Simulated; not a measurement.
# Li3Sb: stress in a strained cell

Li3Sb is deformed so: equal xy, yz and zx engineering shear strains of -2 %. What stress and forces result, by LAPW, PAW and all-electron datasets made for the crystal?

Method: DFT LDA, scalar-relativistic.

### Step 1. The system as given

Symmetry: Fm-3m, No. 225, cubic system. The conventional cell has a = 6.559 Å, b = 6.559 Å, c = 6.559 Å, α = 90.00°, β = 90.00°, γ = 90.00°. Li (site symmetry m-3m) is surrounded by 8 Li at 2.84 Å. Li (site symmetry -43m) is surrounded by 4 Li at 2.84 Å and 4 Sb at 2.84 Å. Around Sb (site symmetry m-3m) lie 8 Li at 2.84 Å.

Structure file:

```cif
data_structure
_symmetry_space_group_name_H-M 'P 1'
_symmetry_Int_Tables_number 1
_cell_length_a 4.6379
_cell_length_b 4.6379
_cell_length_c 4.6379
_cell_angle_alpha 60.000
_cell_angle_beta 60.000
_cell_angle_gamma 60.000
_cell_volume 70.54
loop_
_atom_site_label
_atom_site_type_symbol
_atom_site_fract_x
_atom_site_fract_y
_atom_site_fract_z
_atom_site_occupancy
Li1 Li 0.50000 0.50000 0.50000 1
Li2 Li 0.25000 0.25000 0.25000 1
Li3 Li 0.75000 0.75000 0.75000 1
Sb1 Sb 0.00000 0.00000 0.00000 1
```

Atoms are numbered in the order of the input: Li1, Li2, Li3, Sb4.

### Step 2. The deformed structure

Space group Fm-3m before, R-3m after.

### Step 3. Full-potential LAPW

input.yaml

```yaml
crystal:
  lattice:
    - [-0.06559, 3.246705, 3.246705]
    - [3.246705, -0.06559, 3.246705]
    - [3.246705, 3.246705, -0.06559]
  atoms:
    - { symbol: Li, position: [0.5, 0.5, 0.5] }
    - { symbol: Li, position: [0.25, 0.25, 0.25] }
    - { symbol: Li, position: [0.75, 0.75, 0.75] }
    - { symbol: Sb, position: [0.0, 0.0, 0.0] }
kpoints:
  mp_grid: { grid: [11, 11, 11] }
  band_path:
    path:
      - [0.0, 0.0, 0.0]
      - [0.5, 0.5, 0.5]
      - [0.2551801333, 0.5, 0.7448198667]
      - [-0.2551801333, 0.2551801333, 0.5]
      - [0.0, 0.0, 0.5]
      - [0.0, 0.0, 0.0]
      - [-0.3775900666, 0.0, 0.3775900666]
      - [0.0, 0.3775900666, 0.6224099334]
      - [0.0, 0.5, 0.5]
    npoints: 5
scf:
  occupations: { method: fermi_dirac, width: 0.08 }
hamiltonian:
  xc: lda
  pseudopotentials: { kind: all_electron, lapw: { basis_error: 0.0005 } }
output:
  forces: true
  stress: true
  eigenvalues: true
```

The run is started by

```
$ dft run input.yaml --threads 1 --pin off --max-ram 4096MiB --backend cpu --events-out ev --progress --plain --runs-dir out
```

The log of the run (excerpt; [...] marks lines left out):

```text
LAPW: plane waves up to 6.815 Å⁻¹, error target 5.0e-4 eV per atom; small_component_spin mean_spin; Li in spheres of 1.130 Å, 3 of its electrons in bands, Dirac shells []; Sb in spheres of 1.654 Å, 23 of its electrons in bands, Dirac shells []
[...]
Pseudopotentials: kind: all_electron
Pseudopotential: Li, LAPW, valence charge 3, Koelling and Harmon's equation, gaussian nucleus
Pseudopotential: Sb, LAPW, valence charge 23, Koelling and Harmon's equation, gaussian nucleus
Functional definition: SPW92
[...]
Crystal: 4 atoms, lattice volume = 70.522 Å³
Basis set: ecut = 176.97493248739718 eV, 357 PW (Γ), exchange–correlation at level 2
Bands: 20, of which v1, the nominal top of the filled ones, is band 16 counted from 1 (15 counted from 0)
Symmetry: 12 space group operations
Space group: R-3m (ITA 166), of the structure as read, at distance tolerance 4.1e-5 Å
k-points: 146 of 1331
[...]
SCF iter   1: F=—  HF=-176827.471474 eV  |F-HF|=—  |Δ(HF+E_count)|=         —  Δρ=1.14e-2  dr2=2.43e-1  ethr=7.61e-4  ⟨swp⟩=2.3  Hψ=19531  notcnv=0
[...]
SCF iter   6: F=-176827.377484 eV  HF=-176827.377484 eV  |F-HF|=1.04e-8  |Δ(HF+E_count)|=   5.84e-7  Δρ=1.00e-5  dr2=9.30e-8  ethr=9.03e-9  ⟨swp⟩=2.0  Hψ=8185  notcnv=0
[...]
NSCF: frozen V_eff on 41 k-points
SCF converged after 6 iterations
Free energy (F): -176827.377484 eV
[...]
E sigma→0 (E₀):  -176827.377365 eV
Entropy (-TS):   -0.000238 eV (-0.060 meV/atom)
Fermi energy:    6.766555 eV
[...]
--- Forces (eV/Å), atoms counted from 1 ---
  atom   1  Li    -0.00000000    -0.00000000    -0.00000000
  atom   2  Li    -0.01294690    -0.01294690    -0.01294690
  atom   3  Li     0.01294690     0.01294690     0.01294690
  atom   4  Sb     0.00000000     0.00000000     0.00000000
[...]
--- Stress (GPa, compression-positive) ---
       -2.540016       0.933879       0.933879
        0.933879      -2.540016       0.933879
        0.933879       0.933879      -2.540016
  P = ⅓ Tr σ = -2.5400 GPa (-25.400 kbar)
--- Band table (eV; the first three rows and the last of 146) ---
  k-point 0: bands = ["-136.2440", "-89.3699", "-89.3699", "-89.3608", "-39.6614", "-38.7893", "-38.7797", "-21.4240", "-21.4240", "-21.4189", "-21.4094", "-21.4094", "-3.0017", "6.2671", "6.2671", "6.4362", "8.4774", "9.2171", "9.2171", "9.5560"]
[...]
```

It took 31 s on 1 thread of Arm Neoverse V2, shared host; peak memory 0.53 GiB.

In short: pressure -2.54 GPa; gap 0.62 eV, indirect from Γ to F; largest force 0.022 eV/Å.

### Step 4. Frozen-core PAW

input.yaml

```yaml
crystal:
  lattice:
    - [-0.06559, 3.246705, 3.246705]
    - [3.246705, -0.06559, 3.246705]
    - [3.246705, 3.246705, -0.06559]
  atoms:
    - { symbol: Li, position: [0.5, 0.5, 0.5] }
    - { symbol: Li, position: [0.25, 0.25, 0.25] }
    - { symbol: Li, position: [0.75, 0.75, 0.75] }
    - { symbol: Sb, position: [0.0, 0.0, 0.0] }
kpoints:
  mp_grid: { grid: [11, 11, 11] }
scf:
  occupations: { method: fermi_dirac, width: 0.08 }
hamiltonian:
  xc: lda
  pseudopotentials: { kind: paw }
output:
  forces: true
  stress: true
  eigenvalues: true
  efg: { contact_densities: true }
  write_density: true
  write_potential: true
  elf: true
  volumetric_format: npy
```

The run is started by

```
$ dft run input.yaml --threads 1 --pin off --max-ram 4096MiB --backend cpu --events-out ev --progress --plain --runs-dir out
```

The log of the run:

```text
Sb: output.efg is read without spin–orbit coupling, which moves field gradients at and beside such atoms by some per cent and up to a factor of two; PAW files take it under magnetization.noncollinear and magnetization.spin_orbit
Engine: dft
Pseudopotentials: kind: paw
Pseudopotential: Li, paw, valence charge 3, recommended cutoff 420 eV (normal)
Pseudopotential: Sb, paw, valence charge 15, recommended cutoff 420 eV (normal)
[... 1 set-up line as earlier in the session ...]
  exchange = slater_x
  correlation = pw_c
Crystal: 4 atoms, lattice volume = 70.522 Å³
Basis set: ecut = 420 eV, 1375 PW (Γ)
Bands: 16, of which v1, the nominal top of the filled ones, is band 12 counted from 1 (11 counted from 0)
[... 2 set-up lines as earlier in the session ...]
k-points: 146 of 1331
Non-local potential: Li, projectors of the file, l = 0: 3, l = 1: 2, l = 2: 1
Non-local potential: Sb, projectors of the file, l = 0: 2, l = 1: 2, l = 2: 2, l = 3: 2
PAW form: soft (Blöchl's): semilocal exchange-correlation on the pseudo side does not see the compensation charge
PAW frozen core: Sb, regenerated for the run's functional, and the local potential with it (the file was generated under x = pbe(κ = 0.804, μ = 0.2195149727645171), c = pbe(β = 0.06672455060314922))
PAW one-centre angular grid: Li, 110 points (default); XC on 64 Gauss nodes
PAW one-centre angular grid: Sb, 590 points (default); XC on 64 Gauss nodes
Initial density: superposition of atomic densities (neutral atoms: chi_scale 0, normalization atom), corrected by the library's trained network
Initial wavefunctions: pseudopotential atomic-orbital guess
Functional: x = slater, c = lda
SCF iter   1: F=—  HF=-6943.507292 eV  |F-HF|=—  |Δ(HF+E_count)|=         —  Δρ=6.58e-3  dr2=1.08e-2  ethr=1.77e-3  ⟨swp⟩=5.6  Hψ=11568  notcnv=0
preconditioner: auto → none  [insulator: Δε(μ)=0.655 eV  Ē_g=7.401 eV  σ=0.080 eV  W_gap=0.97  n_scr=14 (ndim 8)  ℏωp=12.5 eV  f_vac=0.000  D(μ)=0.01/eV (n_scr^D=0)  ε∞_Penn≈3.9]
SCF iter   2: F=—  HF=-6943.495096 eV  |F-HF|=—  |Δ(HF+E_count)|=   1.22e-2  Δρ=2.61e-3  dr2=1.74e-3  ethr=4.48e-5  ⟨swp⟩=2.0  Hψ=5448  notcnv=0
SCF iter   3: F=—  HF=-6943.493183 eV  |F-HF|=—  |Δ(HF+E_count)|=   1.91e-3  Δρ=3.38e-4  dr2=4.65e-5  ethr=7.24e-6  ⟨swp⟩=2.0  Hψ=2774  notcnv=0
SCF iter   4: F=—  HF=-6943.493176 eV  |F-HF|=—  |Δ(HF+E_count)|=   6.88e-6  Δρ=7.53e-5  dr2=3.94e-6  ethr=1.94e-7  ⟨swp⟩=2.0  Hψ=3635  notcnv=0
SCF iter   5: F=—  HF=-6943.493175 eV  |F-HF|=—  |Δ(HF+E_count)|=   9.86e-7  Δρ=1.74e-5  dr2=4.89e-7  ethr=1.64e-8  ⟨swp⟩=2.9  Hψ=3808  notcnv=0
SCF iter   6: F=-6943.493175 eV  HF=-6943.493175 eV  |F-HF|=6.07e-9  |Δ(HF+E_count)|=   1.54e-7  Δρ=2.14e-6  dr2=8.41e-9  ethr=4.17e-10  ⟨swp⟩=10.0  Hψ=15030  notcnv=0
SCF 1 converged in 6 iterations: F = -6943.493175 eV  dr2 = 8.41e-9
SCF converged after 6 iterations
Free energy (F): -6943.493175 eV
Harris-Foulkes:  -6943.493175 eV  (|F-HF|=6.07e-9)
Internal energy: -6943.492937 eV  (E = F + TS)
E sigma→0 (E₀):  -6943.493056 eV
Entropy (-TS):   -0.000238 eV (-0.060 meV/atom)
Fermi energy:    5.728344 eV
--- Per-component energies (eV) ---
  E_band       = -452.387111
  E_kinetic    = 275.496163
  E_local      = -2168.737307  (includes V_loc(G=0)·N_el)
  E_nonlocal   = 268.429222
  E_hartree    = 922.716337
  E_xc         = -170.352620
  E_vxc        = -139.753903  (∫ρ·V_xc dr)
  E_paw        = -4484.042316  (= ΣΔE_a)
  E_vpaw       = -533.257858  (= ΣTr[D̂ρ^β])
  E_aug_tail   = 0.000037  (compensation charges beyond the density's cutoff)
  E_ewald      = -1587.561277
  E_core_change = 0.558824  (= ΣΔE_core)
  E_smearing   = -0.000238  (= −TS)
  E_closure    = 0.000000  (closes the sum)
  Σ components = -6943.493175   (vs F -6943.493175, Δ=0.00e0)
--- Forces (eV/Å), atoms counted from 1 ---
  atom   1  Li     0.00000000     0.00000000     0.00000000
  atom   2  Li    -0.01304537    -0.01304537    -0.01304537
  atom   3  Li     0.01304537     0.01304537     0.01304537
  atom   4  Sb    -0.00000000    -0.00000000    -0.00000000
  max |Σ_I F_I| component: 5.20e-18 eV/Å
--- Stress (GPa, compression-positive) ---
       -2.561218       0.933667       0.933667
        0.933667      -2.561218       0.933667
        0.933667       0.933667      -2.561218
  P = ⅓ Tr σ = -2.5612 GPa (-25.612 kbar)
--- PAW observables at the nuclei: V_zz in 10²¹ V/m², potentials from the cell's mean, atoms counted from 1 ---
  atom   1  Li V_zz =    +0.013355   η = 0.0000   by run symmetry: allowed
            electrostatic potential = -164.984659 V   contact ρ = 91.288499 e/Å³
  atom   2  Li V_zz =    -0.010504   η = 0.0000   by run symmetry: allowed
            electrostatic potential = -165.974683 V   contact ρ = 91.378334 e/Å³
  atom   3  Li V_zz =    -0.010504   η = 0.0000   by run symmetry: allowed
            electrostatic potential = -165.974683 V   contact ρ = 91.378334 e/Å³
  atom   4  Sb V_zz =    -3.959912   η = 0.0000   by run symmetry: allowed
            electrostatic potential = -8404.832473 V   contact ρ = 1344706.583511 e/Å³
--- Band table (eV; the first three rows and the last of 146) ---
  k-point 0: bands = ["-40.6684", "-39.7979", "-39.7883", "-22.4857", "-22.4857", "-22.4794", "-22.4703", "-22.4703", "-4.0403", "5.2288", "5.2288", "5.3981", "7.4376", "8.1770", "8.1770", "8.5156"]
  k-point 1: bands = ["-40.6684", "-39.7977", "-39.7885", "-22.4856", "-22.4855", "-22.4793", "-22.4703", "-22.4703", "-3.9998", "4.6352", "5.1580", "5.2998", "7.6821", "8.3280", "8.6177", "8.6287"]
  k-point 2: bands = ["-40.6683", "-39.7971", "-39.7891", "-22.4853", "-22.4852", "-22.4790", "-22.4704", "-22.4701", "-3.8850", "3.6100", "5.0003", "5.1124", "7.7324", "8.4816", "8.6153", "9.6196"]
  k-point 145: bands = ["-40.6679", "-39.7934", "-39.7930", "-22.4848", "-22.4848", "-22.4777", "-22.4694", "-22.4693", "-3.3263", "1.6222", "4.1488", "4.4131", "7.3454", "7.6591", "7.9062", "11.1592"]
```

Wall time 13 s (1 thread of Arm Neoverse V2, shared host); peak memory 0.45 GiB.

Result: pressure -2.56 GPa; gap on the k mesh 0.66 eV (an odd mesh misses the zone boundary); largest force 0.023 eV/Å; Vzz Li1 0.01 (η = 0.00), Li2 -0.01 (η = 0.00), Sb4 -3.96 (η = 0.00) (10²¹ V/m²).

The fields are shown in the conventional cell of this run's space group, carried over from its grid by interpolation.

Density in a lattice plane of the grid's cell (edges 4.68 and 11.13 Å, at 0.000 of the third edge), which holds Li and Sb.

Values in e/Å³, 12 rows by 6 columns:
```
 0.77  0.33  0.10  0.05  0.10  0.33
 0.12  0.08  0.06  0.06  0.06  0.08
 9.32  0.09  0.10  0.13  0.10  0.09
 0.05  0.07  0.16  0.24  0.16  0.07
 0.06  0.06  0.10  0.14  0.10  0.06
 9.26  0.07  0.06  0.07  0.06  0.07
 0.06  0.06  0.10  0.14  0.10  0.06
 0.05  0.07  0.16  0.24  0.16  0.07
 9.32  0.09  0.10  0.13  0.10  0.09
 0.12  0.08  0.06  0.06  0.06  0.08
 0.77  0.33  0.10  0.05  0.10  0.33
23.11  1.22  0.16  0.06  0.16  1.22
```
Columns run along the first of these edges and rows up along the second, over one cell in 6 and 12 even steps from the bottom left corner. Atoms in the plane (fractional): Li at (0.00, 0.50), Li at (0.00, 0.25), Li at (0.00, 0.75), Sb at (0.00, 0.00).

ELF in the same plane.

Values, 12 rows by 6 columns:
```
0.38 0.56 0.56 0.16 0.56 0.56
0.18 0.29 0.22 0.22 0.22 0.29
0.94 0.02 0.56 0.67 0.56 0.02
0.02 0.26 0.66 0.66 0.66 0.26
0.02 0.20 0.56 0.63 0.56 0.20
0.95 0.02 0.22 0.23 0.22 0.02
0.02 0.20 0.56 0.63 0.56 0.20
0.02 0.26 0.66 0.66 0.66 0.26
0.94 0.02 0.56 0.67 0.56 0.02
0.18 0.29 0.22 0.22 0.22 0.29
0.38 0.56 0.56 0.16 0.56 0.56
0.00 0.30 0.66 0.22 0.66 0.30
```
Columns run along the first of these edges and rows up along the second, over one cell in 6 and 12 even steps from the bottom left corner. Atoms in the plane (fractional): Li at (0.00, 0.50), Li at (0.00, 0.25), Li at (0.00, 0.75), Sb at (0.00, 0.00).

Both are smooth fields of the valence electrons: close to the nuclei they are not physical.

Maxima of ELF outside the ion cores: 0.70 on the Li–Sb line, 1.3 Å from Li; 0.70 between the atoms, 1.5 Å from Sb.

### Step 5. Datasets made for this crystal

Changes to input.yaml since step 4:

```diff
@@ -16,3 +16,3 @@
   xc: lda
-  pseudopotentials: { kind: paw }
+  pseudopotentials: { kind: all_electron, datasets: crystal }
 output:
@@ -22,5 +22 @@
   efg: { contact_densities: true }
-  write_density: true
-  write_potential: true
-  elf: true
-  volumetric_format: npy
```

The run is started by

```
$ dft run input.yaml --threads 1 --pin off --max-ram 4096MiB --backend cpu --events-out ev --progress --plain --runs-dir out
```

The log of the run (excerpt; [...] marks lines left out):

```text
[...]
Sb: output.efg is read without spin–orbit coupling, which moves field gradients at and beside such atoms by some per cent and up to a factor of two; PAW files take it under magnetization.noncollinear and magnetization.spin_orbit
[...]
[... 1 set-up line as earlier in the session ...]
Pseudopotential: Li, paw, valence charge 3, recommended cutoff 140 eV (normal), Koelling and Harmon's equation, gaussian nucleus
Pseudopotential: Sb, paw, valence charge 15, recommended cutoff 140 eV (normal), Koelling and Harmon's equation, gaussian nucleus
[... 1 set-up line as earlier in the session ...]
[...]
Crystal: 4 atoms, lattice volume = 70.522 Å³
Basis set: ecut = 140 eV, 271 PW (Γ)
Bands: 8, of which v1, the nominal top of the filled ones, is band 4 counted from 1 (3 counted from 0)
[... 2 set-up lines as earlier in the session ...]
[...]
        0.933819      -2.542361       0.933819
        0.933819       0.933819      -2.542361
  P = ⅓ Tr σ = -2.5424 GPa (-25.424 kbar)
  It holds what live shells' own plane waves past their cutoff add
--- PAW observables at the nuclei: V_zz in 10²¹ V/m², potentials from the cell's mean, atoms counted from 1 ---
  atom   1  Li V_zz =    +0.011591   η = 0.0000   by run symmetry: allowed
            electrostatic potential = -164.636088 V   contact ρ = 91.294895 e/Å³
  atom   2  Li V_zz =    -0.010091   η = 0.0000   by run symmetry: allowed
            electrostatic potential = -165.628965 V   contact ρ = 91.385049 e/Å³
  atom   3  Li V_zz =    -0.010091   η = 0.0000   by run symmetry: allowed
            electrostatic potential = -165.628965 V   contact ρ = 91.385049 e/Å³
  atom   4  Sb V_zz =    -3.965643   η = 0.0000   by run symmetry: allowed
            electrostatic potential = -8400.741998 V   contact ρ = 1344558.697764 e/Å³
--- Band table (eV; the first three rows and the last of 146) ---
  k-point 0: bands = ["-3.0015", "6.2672", "6.2672", "6.4363", "8.4776", "9.2171"]
[...]
```

Run time: 10 s. Hardware: 1 thread of Arm Neoverse V2, shared host; peak memory 0.54 GiB.

In short: pressure -2.54 GPa; gap on the k mesh 0.66 eV (an odd mesh misses the zone boundary); largest force 0.022 eV/Å; Vzz Li1 0.01 (η = 0.00), Li2 -0.01 (η = 0.00), Sb4 -3.97 (η = 0.00) (10²¹ V/m²).

### Step 6. Stress and forces compared

Stress (GPa, compression positive):

```
          method     xx     yy     zz    yz    xz    xy
            LAPW  -2.54  -2.54  -2.54  0.93  0.93  0.93
             PAW  -2.56  -2.56  -2.56  0.93  0.93  0.93
crystal datasets  -2.54  -2.54  -2.54  0.93  0.93  0.93
```

Forces (eV/Å):

```csv
atom,LAPW x,LAPW y,LAPW z,PAW x,PAW y,PAW z,crystal datasets x,crystal datasets y,crystal datasets z
Li1,0.000,0.000,0.000,0.000,0.000,0.000,0.000,0.000,0.000
Li2,-0.013,-0.013,-0.013,-0.013,-0.013,-0.013,-0.013,-0.013,-0.013
Li3,0.013,0.013,0.013,0.013,0.013,0.013,0.013,0.013,0.013
Sb4,0.000,0.000,0.000,0.000,0.000,0.000,0.000,0.000,0.000
```

| method | pressure (GPa) | gap on the k mesh (eV) | largest force (eV/Å) | Vzz Li1 (10²¹ V/m²) | Vzz Li2 (10²¹ V/m²) | Vzz Sb4 (10²¹ V/m²) | SCF cycles, by the record's count |
| --- | --- | --- | --- | --- | --- | --- | --- |
| LAPW | -2.54 | 0.66 | 0.022 | – | – | – | 6 |
| PAW | -2.56 | 0.66 | 0.023 | 0.01 | -0.01 | -3.96 | 6 |
| crystal datasets | -2.54 | 0.66 | 0.022 | 0.01 | -0.01 | -3.97 | 7 |

### Step 7. What came out

| quantity | value |
| --- | --- |
| pressure | LAPW -2.54, PAW -2.56, crystal datasets -2.54 GPa |
| largest shear or deviatoric stress (LAPW) | 0.93 GPa |

In words: The largest part of the stress beyond the pressure is 0.93 GPa in size; the atoms are carried along and not relaxed. No run of the undeformed cell stands beside it, so pressure and stress hold what the given cell had before the change, as far as its symmetry allows. PAW: stress within 0.03 GPa of LAPW, forces within 1 meV/Å. Crystal datasets: stress within 0.01 GPa of LAPW, forces within 1 meV/Å. Spin-orbit coupling is left out, though the cell holds Sb; in elements this heavy it can shift bands and gaps by tenths of an eV.
